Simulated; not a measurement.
# SrCrO3 (Pm-3m): seeking the equilibrium cell

Aim: the volume at which the pressure of SrCrO3 (Pm-3m) vanishes.

Program: an electronic-structure code. Level of theory: DFT PBE, scalar-relativistic, plane waves, PAW. These are calculated values, not measurements.

## (1) The starting structure

The structure is cubic, space group Pm-3m (No. 221). Conventional cell: a = 3.893 Å, b = 3.893 Å, c = 3.893 Å, α = 90.00°, β = 90.00°, γ = 90.00°. Around Sr (site symmetry m-3m) lie 12 O at 2.75 Å. Around Cr (site symmetry m-3m) lie 6 O at 1.95 Å. O (site symmetry 4/mmm) has 2 Cr at 1.95 Å and 4 Sr at 2.75 Å as nearest neighbours.

Coordinates:

```cif
data_structure
_symmetry_space_group_name_H-M 'P 1'
_symmetry_Int_Tables_number 1
_cell_length_a 3.8932
_cell_length_b 3.8932
_cell_length_c 3.8932
_cell_angle_alpha 90.000
_cell_angle_beta 90.000
_cell_angle_gamma 90.000
_cell_volume 59.01
loop_
_atom_site_label
_atom_site_type_symbol
_atom_site_fract_x
_atom_site_fract_y
_atom_site_fract_z
_atom_site_occupancy
Sr1 Sr 0.50000 0.50000 0.50000 1
Cr1 Cr 0.00000 0.00000 0.00000 1
O1 O 0.50000 0.00000 0.00000 1
O2 O 0.00000 0.50000 0.00000 1
O3 O 0.00000 0.00000 0.50000 1
```

The moments start at Cr 2.00 μB.

## (2) First run, at the start cell

input.yaml reads:

```yaml
crystal:
  lattice:
    - [3.893204, 0.0, 0.0]
    - [0.0, 3.893204, 0.0]
    - [0.0, 0.0, 3.893204]
  atoms:
    - { symbol: Sr, position: [0.5, 0.5, 0.5] }
    - { symbol: Cr, position: [0.0, 0.0, 0.0], spin: 2.0 }
    - { symbol: O, position: [0.5, 0.0, 0.0] }
    - { symbol: O, position: [0.0, 0.5, 0.0] }
    - { symbol: O, position: [0.0, 0.0, 0.5] }
basis:
  ecutwfc: 420
  ecutrho_ratio: 4
kpoints:
  mp_grid: { grid: [8, 8, 8] }
hamiltonian:
  xc: pbe
scf:
  occupations: { method: gaussian, width: 0.05 }
output:
  forces: true
  stress: true
  eigenvalues: true
  populations: true
magnetization:
  spin_polarized: true
```

Launch:

```console
> dft run input.yaml --threads 4 --pin off --max-ram 10240MiB --backend cpu --events-out ev --progress --plain --runs-dir out
```

Output, shortened:

```text
Warning: RAYON_NUM_THREADS=4 ignored (pool sized by the plan → 4); use --threads N
[...]
Pseudopotentials: kind: paw
Pseudopotential: Sr, paw, valence charge 10, recommended cutoff 420 eV (normal), Sr.paw
Pseudopotential: Cr, paw, valence charge 14, recommended cutoff 420 eV (normal), Cr.paw
Pseudopotential: O, paw, valence charge 6, recommended cutoff 420 eV (normal), O.paw
Functional definition: PBE
[...]
Crystal: 5 atoms, lattice volume = 59.009 Å³
Basis set: ecut = 420 eV, 1189 PW (Γ), exchange–correlation on 54×54×54 points (8 copies of the dense FFT grid, shifted against one another)
Bands: 27, of which v1, the nominal top of the filled ones, is band 21 counted from 1 (20 counted from 0)
Symmetry: 48 space group operations
Space group: Pm-3m (ITA 221), of the structure as read, at distance tolerance 3.9e-5 Å
Magnetic group: BNS 221.92 (UNI 1594), of the structure as read, at distance tolerance 3.9e-5 Å
k-points: 35 of 512
[...]
Starting moments: Σ|m| = 2 μB on 1 of 5 sites
[...]
SCF iter   1: F=—  HF=-8629.662305 eV  |F-HF|=—  |Δ(HF+E_count)|=         —  Δρ=4.57e-2 (↑4.03e-2 ↓4.57e-2)  dr2=5.01e0  dr2_m=1.06e-1  M=1.909 μB ∫|m|=1.996 μB  β_m=0.30  ethr=3.10e-3  ⟨swp⟩=7.3  Hψ=9046  notcnv=0
[...]
spin=Collinear: Kerker preconditioning applied to the charge; magnetization (m = ρ↑ − ρ↓) channel mixes plain (no charge-response kernel on spin).
[...]
SCF iter  12: F=-8628.666045 eV  HF=-8628.666045 eV  |F-HF|=7.63e-9  |Δ(HF+E_count)|=   5.15e-9  Δρ=2.26e-6 (↑2.26e-6 ↓1.81e-6)  dr2=9.15e-9  dr2_m=3.63e-11  M=2.000 μB ∫|m|=2.092 μB  ethr=1.26e-10  ⟨swp⟩=6.3  Hψ=7765  notcnv=0
[...]
SCF converged after 12 iterations
Magnetization: 2.0000 μB (22.0000 up, 20.0000 down)
Absolute magnetization: 2.1000 μB (∫|ρ↑−ρ↓|, with the PAW one-centre terms)
Spin contamination: 0.0417 ħ² per cell (⟨S²⟩ above its minimum at these occupations)
Per-site moments (μB) at R_I (Å): [(0.001914755151404783, 1.135575766438819), (1.6183184563172148, 0.802973325), (0.015936242620509015, 0.802973325), (0.01593624262050888, 0.802973325), (0.015936242620508547, 0.802973325)]
Free energy (F): -8628.666045 eV
[...]
E sigma→0 (E₀):  -8628.663349 eV
Entropy (-TS):   -0.005391 eV (-1.078 meV/atom)
Fermi energy:    10.800767 eV
[...]
--- Forces (eV/Å), atoms counted from 1 ---
  atom   1  Sr     0.00000000     0.00000000     0.00000000
  atom   2  Cr    -0.00000000     0.00000000     0.00000000
  atom   3  O      0.00000000    -0.00000000     0.00000000
  atom   4  O      0.00000000     0.00000000     0.00000000
  atom   5  O      0.00000000     0.00000000     0.00000000
[...]
--- Stress (GPa, compression-positive) ---
       -6.162904       0.000000       0.000000
        0.000000      -6.162904       0.000000
        0.000000       0.000000      -6.162904
  P = ⅓ Tr σ = -6.1629 GPa (-61.629 kbar)
--- Band table (eV; the first three rows and the last of 70) ---
[... band rows left out ...]
[...]
--- Löwdin populations: 5 sites ---
  site symbol       q [e]    m [muB]
     0     Sr      8.2541     0.0134
     1     Cr     12.8371     1.8606
     2      O      6.8532     0.0267
     3      O      6.8532     0.0267
     4      O      6.8532     0.0267
  spilling = 0.008316 (of n_electrons = 42.000000)
```

Run time: 16 s. Hardware: 4 threads of Intel Xeon at 2.50GHz (Skylake/Cascade Lake), shared host; peak memory 0.46 GiB.

Read off: volume 11.802 Å³/atom, pressure -6.16 GPa, metallic, moments in the atoms' spheres Cr 1.62 μB.

## (3) Volume adjusted, run 2

Changes to input.yaml since step 2:

```diff
@@ -2,8 +2,8 @@
   lattice:
-    - [3.893204, 0.0, 0.0]
-    - [0.0, 3.893204, 0.0]
-    - [0.0, 0.0, 3.893204]
+    - [3.8391378798, 0.0, 0.0]
+    - [0.0, 3.8391378798, 0.0]
+    - [0.0, 0.0, 3.8391378798]
   atoms:
     - { symbol: Sr, position: [0.5, 0.5, 0.5] }
-    - { symbol: Cr, position: [0.0, 0.0, 0.0], spin: 2.0 }
+    - { symbol: Cr, position: [0.0, 0.0, 0.0], spin: 1.78 }
     - { symbol: O, position: [0.5, 0.0, 0.0] }
```

Launch:

```console
> dft run input.yaml --threads 4 --pin off --max-ram 10240MiB --backend cpu --events-out ev --progress --plain --runs-dir out
```

Output:

```text
Warning: RAYON_NUM_THREADS=4 ignored (pool sized by the plan → 4); use --threads N
Engine: dft, x86_64-unknown-linux-gnu
[... 5 set-up lines as earlier in the session ...]
  parameter kappa = 0.804
  parameter beta = 0.06672455060314922
  exchange = pbe_x(kappa = kappa, mu = beta*pi^2/3)
  correlation = pbe_c(beta = beta)
Crystal: 5 atoms, lattice volume = 56.585 Å³
Basis set: ecut = 420 eV, 1141 PW (Γ), exchange–correlation on 54×54×54 points (8 copies of the dense FFT grid, shifted against one another)
Bands: 27, of which v1, the nominal top of the filled ones, is band 21 counted from 1 (20 counted from 0)
[... 1 set-up line as earlier in the session ...]
Space group: Pm-3m (ITA 221), of the structure as read, at distance tolerance 3.8e-5 Å
Magnetic group: BNS 221.92 (UNI 1594), of the structure as read, at distance tolerance 3.8e-5 Å
k-points: 35 of 512
Non-local potential: Sr, projectors of the file, l = 0: 3, l = 1: 2, l = 2: 2
Non-local potential: Cr, projectors of the file, l = 0: 3, l = 1: 2, l = 2: 3, l = 3: 1
Non-local potential: O, projectors of the file, l = 0: 2, l = 1: 2, l = 2: 1
PAW form: soft (Blöchl's): semilocal exchange-correlation on the pseudo side does not see the compensation charge
PAW one-centre angular grid: Sr, 110 points (default); XC on 64 Gauss nodes
PAW one-centre angular grid: Cr, 590 points (default); XC on 64 Gauss nodes
PAW one-centre angular grid: O, 110 points (default); XC on 64 Gauss nodes
Initial density: superposition of atomic densities (chi_scale 0.1, normalization cell, long waves kept (reshape's long-wave potential 0.00 eV rms))
Starting moments: Σ|m| = 1.78 μB on 1 of 5 sites
Initial wavefunctions: pseudopotential atomic-orbital guess
Functional: x = pbe(κ = 0.804, μ = 0.2195149727645171), c = pbe(β = 0.06672455060314922)
SCF iter   1: F=—  HF=-8629.979093 eV  |F-HF|=—  |Δ(HF+E_count)|=         —  Δρ=4.81e-2 (↑4.81e-2 ↓4.08e-2)  dr2=5.33e0  dr2_m=6.40e-2  M=1.498 μB ∫|m|=1.562 μB  β_m=0.30  ethr=3.10e-3  ⟨swp⟩=7.2  Hψ=9031  notcnv=0
Mixer restart at iter 1: flushing history
preconditioner: auto → Kerker (q_TF=auto, 2.596 Å⁻¹)  [metal: Δε(μ)=0.016 eV  Ē_g=12.722 eV  σ=0.050 eV  W_gap=0.18  n_scr=18 (ndim 8)  ℏωp=27.9 eV  f_vac=0.000  D(μ)=4.88/eV (n_scr^D=56)]
spin=Collinear: Kerker preconditioning applied to the charge; magnetization (m = ρ↑ − ρ↓) channel mixes plain (no charge-response kernel on spin).
SCF iter   2: F=—  HF=-8629.414031 eV  |F-HF|=—  |Δ(HF+E_count)|=   5.65e-1  Δρ=3.91e-2 (↑2.42e-2 ↓3.91e-2)  dr2=2.32e0  dr2_m=1.91e-1  M=1.910 μB ∫|m|=1.966 μB  β_m=0.49  ethr=3.10e-3  ⟨swp⟩=2.1  Hψ=4083  notcnv=0  defer=92
SCF iter   3: F=—  HF=-8628.867453 eV  |F-HF|=—  |Δ(HF+E_count)|=   5.47e-1  Δρ=1.41e-2 (↑1.25e-2 ↓1.41e-2)  dr2=4.80e-1  dr2_m=3.38e-2  M=2.000 μB ∫|m|=2.071 μB  β_m=0.60  ethr=3.10e-3  ⟨swp⟩=3.0  Hψ=3469  notcnv=0  defer=101
SCF iter   4: F=—  HF=-8628.697238 eV  |F-HF|=—  |Δ(HF+E_count)|=   1.70e-1  Δρ=4.83e-3 (↑4.30e-3 ↓4.83e-3)  dr2=6.11e-2  dr2_m=5.39e-4  M=2.000 μB ∫|m|=2.076 μB  β_m=0.80  ethr=1.14e-3  ⟨swp⟩=3.3  Hψ=3544  notcnv=0  defer=82
SCF iter   5: F=—  HF=-8628.712504 eV  |F-HF|=—  |Δ(HF+E_count)|=   1.53e-2  Δρ=2.55e-3 (↑2.55e-3 ↓2.11e-3)  dr2=9.22e-3  dr2_m=6.19e-5  M=2.000 μB ∫|m|=2.075 μB  β_m=0.82  ethr=1.45e-4  ⟨swp⟩=2.4  Hψ=3314  notcnv=0  defer=80
SCF iter   6: F=—  HF=-8628.710257 eV  |F-HF|=—  |Δ(HF+E_count)|=   2.25e-3  Δρ=6.14e-4 (↑5.49e-4 ↓6.14e-4)  dr2=6.53e-4  dr2_m=4.31e-5  M=2.000 μB ∫|m|=2.073 μB  β_m=0.91  ethr=2.20e-5  ⟨swp⟩=2.5  Hψ=3497  notcnv=0  defer=80
SCF iter   7: F=—  HF=-8628.710491 eV  |F-HF|=—  |Δ(HF+E_count)|=   2.35e-4  Δρ=5.18e-4 (↑5.18e-4 ↓3.91e-4)  dr2=4.05e-4  dr2_m=2.85e-6  M=2.000 μB ∫|m|=2.073 μB  β_m=0.95  ethr=1.55e-6  ⟨swp⟩=2.0  Hψ=3318  notcnv=0  defer=81
SCF iter   8: F=—  HF=-8628.710502 eV  |F-HF|=—  |Δ(HF+E_count)|=   1.10e-5  Δρ=3.15e-4 (↑1.61e-4 ↓3.15e-4)  dr2=4.65e-5  dr2_m=2.07e-5  M=2.000 μB ∫|m|=2.073 μB  β_m=0.85  ethr=9.64e-7  ⟨swp⟩=2.0  Hψ=3135  notcnv=0  defer=81
SCF iter   9: F=—  HF=-8628.709988 eV  |F-HF|=—  |Δ(HF+E_count)|=   5.15e-4  Δρ=9.56e-5 (↑6.89e-5 ↓9.56e-5)  dr2=1.06e-6  dr2_m=3.06e-6  M=2.000 μB ∫|m|=2.073 μB  β_m=0.92  ethr=1.11e-7  ⟨swp⟩=2.0  Hψ=3326  notcnv=0  defer=81
SCF iter  10: F=—  HF=-8628.709988 eV  |F-HF|=—  |Δ(HF+E_count)|=   7.06e-7  Δρ=2.81e-5 (↑2.81e-5 ↓7.63e-6)  dr2=5.83e-7  dr2_m=1.04e-7  M=2.000 μB ∫|m|=2.073 μB  β_m=0.96  ethr=2.53e-9  ⟨swp⟩=2.0  Hψ=3334  notcnv=0  defer=81
SCF iter  11: F=—  HF=-8628.709988 eV  |F-HF|=—  |Δ(HF+E_count)|=   1.05e-7  Δρ=3.66e-6 (↑3.42e-6 ↓3.66e-6)  dr2=8.36e-9  dr2_m=2.19e-9  M=2.000 μB ∫|m|=2.073 μB  β_m=0.98  ethr=1.39e-9  ⟨swp⟩=2.6  Hψ=3032  notcnv=0  defer=81
SCF iter  12: F=-8628.709988 eV  HF=-8628.709988 eV  |F-HF|=1.39e-9  |Δ(HF+E_count)|=   6.06e-9  Δρ=1.38e-6 (↑8.20e-7 ↓1.38e-6)  dr2=2.33e-9  dr2_m=6.63e-11  M=2.000 μB ∫|m|=2.073 μB  ethr=1.99e-11  ⟨swp⟩=6.0  Hψ=6925  notcnv=0
SCF 1 converged in 12 iterations: F = -8628.709988 eV  dr2 = 2.33e-9
SCF converged after 12 iterations
Magnetization: 2.0000 μB (22.0000 up, 20.0000 down)
Absolute magnetization: 2.0802 μB (∫|ρ↑−ρ↓|, with the PAW one-centre terms)
Spin contamination: 0.0351 ħ² per cell (⟨S²⟩ above its minimum at these occupations)
Per-site moments (μB) at R_I (Å): [(0.0023281859601106325, 1.119805676845649), (1.5796990013124126, 0.79182218770875), (0.024518497200637306, 0.79182218770875), (0.02451849720063714, 0.79182218770875), (0.02451849720063736, 0.79182218770875)]
Free energy (F): -8628.709988 eV
Harris-Foulkes:  -8628.709988 eV  (|F-HF|=1.39e-9)
Internal energy: -8628.705404 eV  (E = F + TS)
E sigma→0 (E₀):  -8628.707696 eV
Entropy (-TS):   -0.004584 eV (-0.917 meV/atom)
Fermi energy:    11.553001 eV
--- Per-component energies (eV) ---
  E_band       = -263.080584
  E_kinetic    = 1112.847889
  E_local      = -3160.762038  (includes V_loc(G=0)·N_el)
  E_nonlocal   = 422.376008
  E_hartree    = 1184.173127
  E_xc         = -535.939397
  E_vxc        = -624.854579  (∫ρ·V_xc dr)
  E_paw        = -4360.702684  (= ΣΔE_a)
  E_vpaw       = -381.041190  (= ΣTr[D̂ρ^β])
  E_aug_tail   = 0.007997  (compensation charges beyond the density's cutoff)
  E_ewald      = -3290.706306
  E_smearing   = -0.004584  (= −TS)
  E_closure    = -0.000000  (closes the sum)
  Σ components = -8628.709988   (vs F -8628.709988, Δ=0.00e0)
--- Forces (eV/Å), atoms counted from 1 ---
  atom   1  Sr     0.00000000    -0.00000000    -0.00000000
  atom   2  Cr     0.00000000    -0.00000000     0.00000000
  atom   3  O     -0.00000000    -0.00000000     0.00000000
  atom   4  O      0.00000000     0.00000000     0.00000000
  atom   5  O      0.00000000     0.00000000     0.00000000
  max |Σ_I F_I| component: 1.63e-29 eV/Å
--- Stress (GPa, compression-positive) ---
        0.604119       0.000000       0.000000
        0.000000       0.604119       0.000000
        0.000000       0.000000       0.604119
  P = ⅓ Tr σ = 0.6041 GPa (6.041 kbar)
--- Band table (eV; the first three rows and the last of 70) ---
  k-point 0 ↑: bands = ["-62.1593", "-33.4655", "-33.4655", "-33.4655", "-21.9935", "-7.4687", "-6.1494", "-6.1494", "-4.0062", "-4.0062", "-4.0062", "6.9305", "6.9305", "6.9305", "9.1739", "9.1739", "9.1739", "9.5709", "9.5709", "9.5709", "9.9797", "9.9797", "9.9797", "11.9179", "11.9179", "16.0871", "16.0871"]
  k-point 1 ↑: bands = ["-62.1593", "-33.4673", "-33.4654", "-33.4654", "-21.9890", "-7.4664", "-6.1915", "-6.1429", "-3.9966", "-3.9966", "-3.9008", "6.6755", "6.9215", "6.9215", "8.6542", "8.6542", "9.0330", "9.4133", "9.5795", "9.6822", "9.6822", "10.3759", "10.3759", "11.9202", "12.5291", "16.3542", "16.3729"]
  k-point 2 ↑: bands = ["-62.1592", "-33.4714", "-33.4652", "-33.4652", "-21.9779", "-7.4910", "-6.2279", "-6.1273", "-3.9732", "-3.9732", "-3.6776", "6.0873", "6.9076", "6.9076", "8.0397", "8.0397", "8.5967", "8.7228", "9.6005", "9.6112", "9.6112", "11.0302", "11.0302", "11.9244", "13.4406", "17.0591", "17.0638"]
  k-point 34 ↓: bands = ["-60.1180", "-31.4920", "-31.4920", "-31.4920", "-21.9129", "-6.0488", "-6.0488", "-6.0488", "-4.3134", "-4.3134", "-4.3134", "4.8888", "5.8935", "5.8935", "6.7165", "6.7165", "6.7165", "10.4830", "10.4830", "10.4830", "13.9447", "13.9447", "13.9447", "17.0421", "17.0421", "17.7661", "17.7661"]
--- Löwdin populations: 5 sites ---
  site symbol       q [e]    m [muB]
     0     Sr      8.2481     0.0134
     1     Cr     12.8484     1.8286
     2      O      6.8509     0.0377
     3      O      6.8509     0.0377
     4      O      6.8509     0.0377
  spilling = 0.008350 (of n_electrons = 42.000000)
```

Wall time 17 s (4 threads of Intel Xeon at 2.50GHz (Skylake/Cascade Lake), shared host); peak memory 0.45 GiB.

Result: volume 11.317 Å³/atom, pressure 0.60 GPa, no gap, moments in the atoms' spheres Cr 1.58 μB.

(Part 1 of 2 ends here.)
